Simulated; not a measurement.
# CH₃BF₂: one molecule under many settings

How do the results and run time of CH₃BF₂ respond when the settings are drawn wide?

The runs use an electronic-structure code, Gaussian basis; the settings change from run to run.

### Step 1. The molecule

The structure was relaxed beforehand with PBE0-D4/def2-TZVP.

SMILES `BC(F)F`, 7 atoms, charge 0, spin multiplicity 1.

Atoms are counted from 1 here; the program's logs count them from 0.

Bond lengths: B1–C2 1.576 Å, B1–H5 1.191 Å, B1–H6 1.191 Å, C2–F3 1.364 Å, C2–F4 1.364 Å, C2–H7 1.108 Å. Angles: C2–B1–H5 118.9°, C2–B1–H6 118.9°, H5–B1–H6 121.9°, B1–C2–F3 114.0°, B1–C2–F4 114.0°, B1–C2–H7 107.5°, F3–C2–F4 107.0°, F3–C2–H7 106.9°, F4–C2–H7 106.9°.

### Step 2. PBE0-DH/def2-SVP

This run has relativity set to scalar.

File in.yaml:

```yaml
crystal:
  periodic: [false, false, false]
  atoms:
    - {symbol: B, position_ang: [-0.500967, 0.777922, -0.096591]}
    - {symbol: C, position_ang: [0.355868, -0.536788, 0.051122]}
    - {symbol: F, position_ang: [0.631909, -0.878343, 1.342946]}
    - {symbol: F, position_ang: [-0.201334, -1.632702, -0.540676]}
    - {symbol: H, position_ang: [-1.170119, 0.922786, -1.071200]}
    - {symbol: H, position_ang: [-0.381695, 1.638113, 0.718544]}
    - {symbol: H, position_ang: [1.327537, -0.359088, -0.449844]}
basis:
  gaussian: {orbitals: def2-SVP}
hamiltonian: {xc: {name: PBE0-DH}, pseudopotentials: {relativity: scalar}}
output: {forces: true}
```

Run with:

```bash
$ dft run in.yaml --threads 2 --pin off --events-out ev --progress --plain --max-ram 4352MiB
```

The program printed, cut to the lines that bear on the results:

```text
Functional definition: PBE0-DH
  name "PBE0-DH"
  cite "Brémond & Adamo, J. Chem. Phys. 135, 024106 (2011) doi:10.1063/1.3604569"
  cite "Perdew, Burke & Ernzerhof, Phys. Rev. Lett. 77, 3865 (1996) doi:10.1103/PhysRevLett.77.3865"
[...]
703 factors; integrals over basis functions are off by at most 9.7e-4 eV
[...]
mean field -7183.54536274 eV, -263.9904228988 hartree, gradient 6.4e-6 eV, S^2 0.000000; 0 other end points of the search recorded, 0 dependent functions left out
4 core orbitals not correlated: weight in the atoms' cores, before any rotation towards them, 1.000 or more for the frozen orbitals, at most 0.000 for the correlated occupied ones
reference -7183.54537531 eV, -263.9904233607 hartree; 12, 12 occupied and 55, 55 virtual orbitals, 703 factors
second order -19.16588900 eV of doubles, -0.00000000 eV of singles
[...]
Total energy: -7185.94111143 eV, -264.0784650394 hartree
Relativity: scalar
Atom 0 at    -0.500967     0.777922    -0.096591 Å, force     0.012359    -0.221297     0.083085 eV/Å
Atom 1 at     0.355868    -0.536788     0.051122 Å, force     0.039206    -0.645425     0.241122 eV/Å
Atom 2 at     0.631909    -0.878343     1.342946 Å, force    -0.149555     0.192090    -0.429667 eV/Å
Atom 3 at    -0.201334    -1.632702    -0.540676 Å, force     0.123964     0.439541     0.187962 eV/Å
Atom 4 at    -1.170119     0.922786    -1.071200 Å, force    -0.091822     0.034750    -0.169758 eV/Å
Atom 5 at    -0.381695     1.638113     0.718544 Å, force     0.036203     0.150888     0.120126 eV/Å
Atom 6 at     1.327537    -0.359088    -0.449844 Å, force     0.029645     0.049454    -0.032871 eV/Å
Dipole moment:     0.069009     0.366144    -0.177162 e Å
```

Run time: 2.8 s. Hardware: 2 threads of Arm Neoverse V1, shared host.

Largest force 0.690 eV/Å, dipole 1.98 D.

### Step 3. wB97M-V/def2-TZVPP

Changes to in.yaml since step 2:

```diff
@@ -11,4 +11,4 @@
 basis:
-  gaussian: {orbitals: def2-SVP}
-hamiltonian: {xc: {name: PBE0-DH}, pseudopotentials: {relativity: scalar}}
+  gaussian: {orbitals: def2-TZVPP}
+hamiltonian: {xc: {name: wB97M-V}}
 output: {forces: true}
```

Same command.

The program printed, cut to the lines that bear on the results:

```text
Functional definition: wB97M-V
  name "wB97M-V"
  cite "Mardirossian & Head-Gordon, J. Chem. Phys. 144, 214110 (2016) doi:10.1063/1.4952647"
  cite "Becke, J. Chem. Phys. 107, 8554 (1997) doi:10.1063/1.475007"
  cite "Vydrov & Van Voorhis, J. Chem. Phys. 133, 244103 (2010) doi:10.1063/1.3521275"
  # Of w^i u^j: cxij and so on, Table III.
[...]
  gx(w, u) = 1 - cx + cx01*u + cx10*w
  gss(w, u) = css00 + css04*u^4 + css10*w + css20*w^2 + css43*w^4*u^3
  gos(w, u) = cos00 + cos10*w + (cos20 + cos21*u)*w^2 + (cos60 + cos61*u)*w^6
[...]
      + integral(e_c_pw_mod_opposite_spin*gos(b97_w_opposite, b97_u_opposite)) + vv10(b, c)
838 factors; their error is unknown
202 factors; integrals over basis functions are off by at most 1.2e-5 eV
[...]
mean field -7195.59081197 eV, -264.4330849932 hartree, gradient 6.3e-5 eV, S^2 0.000000; 0 other end points of the search recorded, 0 dependent functions left out
[...]
reference -7195.59085400 eV, -264.4330865380 hartree; 16, 16 occupied and 150, 150 virtual orbitals, 838 factors
Total energy: -7195.59085400 eV, -264.4330865380 hartree
Atom 0 at    -0.500967     0.777922    -0.096591 Å, force    -0.098049     0.149872    -0.016660 eV/Å
Atom 1 at     0.355868    -0.536788     0.051122 Å, force     0.182899     0.280879    -0.193463 eV/Å
Atom 2 at     0.631909    -0.878343     1.342946 Å, force     0.035789    -0.053773     0.232018 eV/Å
Atom 3 at    -0.201334    -1.632702    -0.540676 Å, force    -0.111631    -0.187459    -0.101901 eV/Å
Atom 4 at    -1.170119     0.922786    -1.071200 Å, force     0.098839    -0.031579     0.139956 eV/Å
Atom 5 at    -0.381695     1.638113     0.718544 Å, force    -0.012072    -0.132382    -0.112620 eV/Å
Atom 6 at     1.327537    -0.359088    -0.449844 Å, force    -0.095773    -0.025557     0.052671 eV/Å
Dipole moment:     0.061182     0.357227    -0.170140 e Å
```

Run time: 8 s. Hardware: 2 threads of Arm Neoverse V1, shared host; peak memory 0.34 GiB.

Largest force 0.387 eV/Å, dipole 1.92 D.

### Step 4. r2SCAN0/def2-TZVPD

Options: charge -1, multiplicity 2, restricted open-shell orbitals, density fitting with cc-pVTZ-jkfit, D3(BJ) dispersion.

Changes to in.yaml since step 3:

```diff
@@ -11,4 +11,5 @@
 basis:
-  gaussian: {orbitals: def2-TZVPP}
-hamiltonian: {xc: {name: wB97M-V}}
-output: {forces: true}
+  gaussian: {orbitals: def2-TZVPD, fitting: {mean_field: cc-pVTZ-jkfit}}
+total_charge: -1
+magnetization: {spin_polarized: false, initial_magnetization: 1}
+hamiltonian: {xc: {name: r2SCAN0}, dispersion: d3bj}
```

Same command.

The program printed, cut to the lines that bear on the results:

```text
Warning: the engine holds no damping parameters fitted to this dispersion correction and functional, so the run takes those fitted to r2scan0 beside the three-body term, which d3bj leaves out (hamiltonian.dispersion, under Limitations)
Functional definition: r2SCAN0
  name "r2SCAN0"
  cite "Bursch, Neugebauer, Ehlert & Grimme, J. Chem. Phys. 156, 134105 (2022) doi:10.1063/5.0086040"
  cite "Furness, Kaplan, Ning, Perdew & Sun, J. Phys. Chem. Lett. 11, 8208 (2020) doi:10.1021/acs.jpclett.0c02405"
  cite "Furness, Kaplan, Ning, Perdew & Sun, J. Phys. Chem. Lett. 11, 9248 (2020) doi:10.1021/acs.jpclett.0c03077"
  parent r2scan
[...]
406 factors; integrals over basis functions are off by at most 8.4e-1 eV
[...]
mean field -7194.04586282 eV, -264.3763091593 hartree, gradient 4.0e-5 eV, S^2 0.750000; 4 other end points of the search recorded, 0 dependent functions left out
reference -7194.04588197 eV, -264.3763098629 hartree; 17, 16 occupied and 164, 165 virtual orbitals, 406 factors
Total energy: -7194.06962747 eV, -264.3771824938 hartree
```

Run time: 14 s. Hardware: 2 threads of Arm Neoverse V1, shared host; peak memory 0.37 GiB.

### Step 5. B3LYP5/ANO-RCC-VTZP

Options: multiplicity 3, restricted open-shell orbitals, coordinates scaled by 1.05, density fitting with def2-universal-jkfit.

File in.yaml:

```yaml
crystal:
  periodic: [false, false, false]
  atoms:
    - {symbol: B, position_ang: [-0.526015, 0.816818, -0.101420]}
    - {symbol: C, position_ang: [0.373661, -0.563628, 0.053678]}
    - {symbol: F, position_ang: [0.663505, -0.922260, 1.410093]}
    - {symbol: F, position_ang: [-0.211401, -1.714337, -0.567710]}
    - {symbol: H, position_ang: [-1.228625, 0.968926, -1.124760]}
    - {symbol: H, position_ang: [-0.400780, 1.720018, 0.754471]}
    - {symbol: H, position_ang: [1.393914, -0.377042, -0.472336]}
basis:
  gaussian: {orbitals: ANO-RCC-VTZP, fitting: {mean_field: def2-universal-jkfit}}
magnetization: {spin_polarized: false, initial_magnetization: 2}
hamiltonian: {xc: {name: B3LYP5}}
```

Launched as before.

The program printed, cut to the lines that bear on the results:

```text
Functional definition: B3LYP5
  name "B3LYP5"
  cite "Stephens, Devlin, Chabalowski & Frisch, J. Phys. Chem. 98, 11623 (1994) doi:10.1021/j100096a001"
  cite "Becke, Phys. Rev. A 38, 3098 (1988) doi:10.1103/PhysRevA.38.3098"
  cite "Lee, Yang & Parr, Phys. Rev. B 37, 785 (1988) doi:10.1103/PhysRevB.37.785"
  cite "Vosko, Wilk & Nusair, Can. J. Phys. 58, 1200 (1980) doi:10.1139/p80-159"
[...]
358 factors; integrals over basis functions are off by at most 9.4e-1 eV
[...]
mean field -7195.65954250 eV, -264.4356107937 hartree, gradient 1.1e-5 eV, S^2 2.000000; 5 other end points of the search recorded, 0 dependent functions left out
reference -7195.65982236 eV, -264.4356210785 hartree; 17, 15 occupied and 145, 147 virtual orbitals, 358 factors
Total energy: -7195.65982236 eV, -264.4356210785 hartree
Relativity: scalar
```

Run time: 13 s. Hardware: 2 threads of Arm Neoverse V1, shared host; peak memory 0.35 GiB.

### Step 6. B97/def2-mTZVP

Options: a grid of angular degree 11, finite nuclei.

File in.yaml:

```yaml
crystal:
  periodic: [false, false, false]
  atoms:
    - {symbol: B, position_ang: [-0.500967, 0.777922, -0.096591]}
    - {symbol: C, position_ang: [0.355868, -0.536788, 0.051122]}
    - {symbol: F, position_ang: [0.631909, -0.878343, 1.342946]}
    - {symbol: F, position_ang: [-0.201334, -1.632702, -0.540676]}
    - {symbol: H, position_ang: [-1.170119, 0.922786, -1.071200]}
    - {symbol: H, position_ang: [-0.381695, 1.638113, 0.718544]}
    - {symbol: H, position_ang: [1.327537, -0.359088, -0.449844]}
basis:
  gaussian: {orbitals: def2-mTZVP, final_grid: {core_spheres: 5, valence_spheres: 4, degree: 11}, nuclear_model: gaussian}
hamiltonian: {xc: {name: B97}}
output: {forces: true}
```

Same command.

The program printed, cut to the lines that bear on the results:

```text
Functional definition: B97
  name "B97"
  cite "Becke, J. Chem. Phys. 107, 8554 (1997) doi:10.1063/1.475007"
[...]
      + integral(e_c_pw_opposite_spin*poly(b97_u_opposite, cos0, cos1, cos2))
754 factors; integrals over basis functions are off by at most 1.1e-3 eV
[...]
mean field -7195.29374504 eV, -264.4221679850 hartree, gradient 3.0e-5 eV, S^2 0.000000; 0 other end points of the search recorded, 0 dependent functions left out
[...]
reference -7195.29376377 eV, -264.4221686731 hartree; 16, 16 occupied and 69, 69 virtual orbitals, 754 factors
Total energy: -7195.29376377 eV, -264.4221686731 hartree
Atom 0 at    -0.500967     0.777922    -0.096591 Å, force    -0.223151     0.362162    -0.046629 eV/Å
Atom 1 at     0.355868    -0.536788     0.051122 Å, force     0.129834     0.418994    -0.224078 eV/Å
Atom 2 at     0.631909    -0.878343     1.342946 Å, force     0.138207    -0.156714     0.560023 eV/Å
Atom 3 at    -0.201334    -1.632702    -0.540676 Å, force    -0.226031    -0.486320    -0.264688 eV/Å
Atom 4 at    -1.170119     0.922786    -1.071200 Å, force     0.078389    -0.045884     0.080549 eV/Å
Atom 5 at    -0.381695     1.638113     0.718544 Å, force     0.015942    -0.101708    -0.062908 eV/Å
Atom 6 at     1.327537    -0.359088    -0.449844 Å, force     0.086810     0.009470    -0.042268 eV/Å
Dipole moment:     0.067155     0.372154    -0.178749 e Å
```

It took 1 s on 2 threads of Arm Neoverse V1, shared host.

Largest force 0.598 eV/Å, dipole 2.01 D.

### Step 7. B3LYP5/STO-3G

Set apart from the defaults: atoms shaken by 0.03 Å.

File in.yaml:

```yaml
crystal:
  periodic: [false, false, false]
  atoms:
    - {symbol: B, position_ang: [-0.487640, 0.824941, -0.111383]}
    - {symbol: C, position_ang: [0.346159, -0.516972, 0.022689]}
    - {symbol: F, position_ang: [0.624568, -0.827539, 1.355398]}
    - {symbol: F, position_ang: [-0.257040, -1.605416, -0.492114]}
    - {symbol: H, position_ang: [-1.207883, 0.915868, -1.090113]}
    - {symbol: H, position_ang: [-0.365788, 1.606642, 0.713169]}
    - {symbol: H, position_ang: [1.285855, -0.366927, -0.454686]}
basis:
  gaussian: {orbitals: STO-3G}
hamiltonian: {xc: {name: B3LYP5}}
```

The command is unchanged.

The program printed, cut to the lines that bear on the results:

```text
Functional definition: B3LYP5
  name "B3LYP5"
  cite "Stephens, Devlin, Chabalowski & Frisch, J. Phys. Chem. 98, 11623 (1994) doi:10.1021/j100096a001"
  cite "Becke, Phys. Rev. A 38, 3098 (1988) doi:10.1103/PhysRevA.38.3098"
  cite "Lee, Yang & Parr, Phys. Rev. B 37, 785 (1988) doi:10.1103/PhysRevB.37.785"
  cite "Vosko, Wilk & Nusair, Can. J. Phys. 58, 1200 (1980) doi:10.1139/p80-159"
[...]
328 factors; integrals over basis functions are off by at most 6.6e-5 eV
[...]
mean field -7090.30720435 eV, -260.5639837771 hartree, gradient 2.6e-5 eV, S^2 0.000000; 0 other end points of the search recorded, 0 dependent functions left out
reference -7090.30733589 eV, -260.5639886111 hartree; 16, 16 occupied and 7, 7 virtual orbitals, 328 factors
Total energy: -7090.30733589 eV, -260.5639886111 hartree
```

It took 0.4 s on 2 threads of Arm Neoverse V1, shared host.

### Step 8. wB97M-V/def2-TZVP

Options: multiplicity 3, relativity set to scalar.

File in.yaml:

```yaml
crystal:
  periodic: [false, false, false]
  atoms:
    - {symbol: B, position_ang: [-0.500967, 0.777922, -0.096591]}
    - {symbol: C, position_ang: [0.355868, -0.536788, 0.051122]}
    - {symbol: F, position_ang: [0.631909, -0.878343, 1.342946]}
    - {symbol: F, position_ang: [-0.201334, -1.632702, -0.540676]}
    - {symbol: H, position_ang: [-1.170119, 0.922786, -1.071200]}
    - {symbol: H, position_ang: [-0.381695, 1.638113, 0.718544]}
    - {symbol: H, position_ang: [1.327537, -0.359088, -0.449844]}
basis:
  gaussian: {orbitals: def2-TZVP}
magnetization: {spin_polarized: true, initial_magnetization: 2}
hamiltonian: {xc: {name: wB97M-V}, pseudopotentials: {relativity: scalar}}
```

Launched as before.

The program printed, cut to the lines that bear on the results:

```text
Functional definition: wB97M-V
  name "wB97M-V"
  cite "Mardirossian & Head-Gordon, J. Chem. Phys. 144, 214110 (2016) doi:10.1063/1.4952647"
  cite "Becke, J. Chem. Phys. 107, 8554 (1997) doi:10.1063/1.475007"
  cite "Vydrov & Van Voorhis, J. Chem. Phys. 133, 244103 (2010) doi:10.1063/1.3521275"
  # Of w^i u^j: cxij and so on, Table III.
[...]
  gx(w, u) = 1 - cx + cx01*u + cx10*w
  gss(w, u) = css00 + css04*u^4 + css10*w + css20*w^2 + css43*w^4*u^3
  gos(w, u) = cos00 + cos10*w + (cos20 + cos21*u)*w^2 + (cos60 + cos61*u)*w^6
[...]
      + integral(e_c_pw_mod_opposite_spin*gos(b97_w_opposite, b97_u_opposite)) + vv10(b, c)
793 factors; their error is unknown
202 factors; integrals over basis functions are off by at most 1.3e-5 eV
[...]
mean field -7195.82067310 eV, -264.4415322339 hartree, gradient 3.5e-5 eV, S^2 2.003113; 2 other end points of the search recorded, 0 dependent functions left out
reference -7195.82071535 eV, -264.4415337865 hartree; 17, 15 occupied and 125, 127 virtual orbitals, 793 factors
Total energy: -7195.82071535 eV, -264.4415337865 hartree
Relativity: scalar
```

It took 28 s on 2 threads of Arm Neoverse V1, shared host; peak memory 0.53 GiB.

⟨S²⟩ 2.003.

### Step 9. r2SCANh/def2-SVP

Set apart from the defaults: charge -1, multiplicity 2, density fitting with def2-universal-jkfit, D3(BJ) with three-body dispersion.

Changes to in.yaml since step 8:

```diff
@@ -11,4 +11,5 @@
 basis:
-  gaussian: {orbitals: def2-TZVP}
-magnetization: {spin_polarized: true, initial_magnetization: 2}
-hamiltonian: {xc: {name: wB97M-V}, pseudopotentials: {relativity: scalar}}
+  gaussian: {orbitals: def2-SVP, fitting: {mean_field: def2-universal-jkfit}}
+total_charge: -1
+magnetization: {spin_polarized: true, initial_magnetization: 1}
+hamiltonian: {xc: {name: r2SCANh}, dispersion: d3bjatm}
```

Launched as before.

The program printed, cut to the lines that bear on the results:

```text
Functional definition: r2SCANh
  name "r2SCANh"
  cite "Bursch, Neugebauer, Ehlert & Grimme, J. Chem. Phys. 156, 134105 (2022) doi:10.1063/5.0086040"
  cite "Furness, Kaplan, Ning, Perdew & Sun, J. Phys. Chem. Lett. 11, 8208 (2020) doi:10.1021/acs.jpclett.0c02405"
  cite "Furness, Kaplan, Ning, Perdew & Sun, J. Phys. Chem. Lett. 11, 9248 (2020) doi:10.1021/acs.jpclett.0c03077"
  parent r2scan
[...]
358 factors; integrals over basis functions are off by at most 2.6e-1 eV
[...]
mean field -7185.49927612 eV, -264.0622278910 hartree, gradient 2.8e-5 eV, S^2 0.756244; 0 other end points of the search recorded, 0 dependent functions left out
reference -7185.49928407 eV, -264.0622281834 hartree; 17, 16 occupied and 54, 55 virtual orbitals, 358 factors
Total energy: -7185.52086746 eV, -264.0630213581 hartree
```

Wall time 2.7 s (2 threads of Arm Neoverse V1, shared host).

⟨S²⟩ 0.756.

### Step 10. PBE-QIDH/def2-TZVP

Options: multiplicity 3.

Changes to in.yaml since step 9:

```diff
@@ -11,5 +11,5 @@
 basis:
-  gaussian: {orbitals: def2-SVP, fitting: {mean_field: def2-universal-jkfit}}
-total_charge: -1
-magnetization: {spin_polarized: true, initial_magnetization: 1}
-hamiltonian: {xc: {name: r2SCANh}, dispersion: d3bjatm}
+  gaussian: {orbitals: def2-TZVP}
+magnetization: {spin_polarized: true, initial_magnetization: 2}
+hamiltonian: {xc: {name: PBE-QIDH}}
+output: {forces: true}
```

Launched as before.

The program printed, cut to the lines that bear on the results:

```text
Functional definition: PBE-QIDH
  name "PBE-QIDH"
  cite "Brémond, Sancho-García, Pérez-Jiménez & Adamo, J. Chem. Phys. 141, 031101 (2014) doi:10.1063/1.4890314"
  cite "Perdew, Burke & Ernzerhof, Phys. Rev. Lett. 77, 3865 (1996) doi:10.1103/PhysRevLett.77.3865"
[...]
966 factors; integrals over basis functions are off by at most 1.1e-3 eV
[...]
mean field -7176.69748604 eV, -263.7387680715 hartree, gradient 7.4e-6 eV, S^2 2.010247; 2 other end points of the search recorded, 0 dependent functions left out
4 core orbitals not correlated: weight in the atoms' cores, before any rotation towards them, 1.000 or more for the frozen orbitals, at most 0.000 for the correlated occupied ones
reference -7176.69749841 eV, -263.7387685264 hartree; 13, 11 occupied and 125, 127 virtual orbitals, 966 factors
second order -23.23910402 eV of doubles, -0.00000000 eV of singles
[...]
Total energy: -7184.44386642 eV, -264.0234423000 hartree
Atom 0 at    -0.500967     0.777922    -0.096591 Å, force    -2.335990     3.500613    -0.371972 eV/Å
Atom 1 at     0.355868    -0.536788     0.051122 Å, force     1.663857    -5.188792     1.345654 eV/Å
Atom 2 at     0.631909    -0.878343     1.342946 Å, force    -0.689363     0.916396    -1.816490 eV/Å
Atom 3 at    -0.201334    -1.632702    -0.540676 Å, force     0.455029     1.951315     0.770304 eV/Å
Atom 4 at    -1.170119     0.922786    -1.071200 Å, force     0.288857    -0.975361    -0.321617 eV/Å
Atom 5 at    -0.381695     1.638113     0.718544 Å, force     0.669609    -0.630748     0.542823 eV/Å
Atom 6 at     1.327537    -0.359088    -0.449844 Å, force    -0.051999     0.426576    -0.148702 eV/Å
Dipole moment:     0.424635    -0.161410    -0.122977 e Å
```

Run time: 18 s. Hardware: 2 threads of Arm Neoverse V1, shared host; peak memory 0.77 GiB.

Largest force 5.613 eV/Å, dipole 2.26 D, ⟨S²⟩ 2.010.

### Step 11. The runs in one table

| level | charge | multiplicity | geometry | functions | energy (eV) | time |
| --- | --- | --- | --- | --- | --- | --- |
| PBE0-DH/def2-SVP | 0 | 1 | relaxed | 71 | -7185.941 | 2.8 s |
| wB97M-V/def2-TZVPP | 0 | 1 | relaxed | 166 | -7195.591 | 8 s |
| r2SCAN0/def2-TZVPD | -1 | 2 | relaxed | 181 | -7194.070 | 14 s |
| B3LYP5/ANO-RCC-VTZP | 0 | 3 | scaled | 162 | -7195.660 | 13 s |
| B97/def2-mTZVP | 0 | 1 | relaxed | 85 | -7195.294 | 1 s |
| B3LYP5/STO-3G | 0 | 1 | shaken | 23 | -7090.307 | 0.4 s |
| wB97M-V/def2-TZVP | 0 | 3 | relaxed | 142 | -7195.821 | 28 s |
| r2SCANh/def2-SVP | -1 | 2 | relaxed | 71 | -7185.521 | 2.7 s |
| PBE-QIDH/def2-TZVP | 0 | 3 | relaxed | 142 | -7184.444 | 18 s |

### Step 12. What came out

| quantity | value |
| --- | --- |
| runs | 9 |
| quickest | B3LYP5/STO-3G, 0.4 s |
| slowest | wB97M-V/def2-TZVP, 28 s |
| spread of total energies, same state and geometry | 9.6 eV |
| dipole, same state and geometry | 1.92 to 2.01 D |

In words: Run time spans a factor of 70, from B3LYP5/STO-3G to wB97M-V/def2-TZVP. Relativity, where set, shifts totals too. At the PBE0-D4/def2-TZVP geometry and in the same state, other levels leave forces up to 0.69 eV/Å (PBE0-DH/def2-SVP). The dipole changes by 4 % between the lowest and highest value.
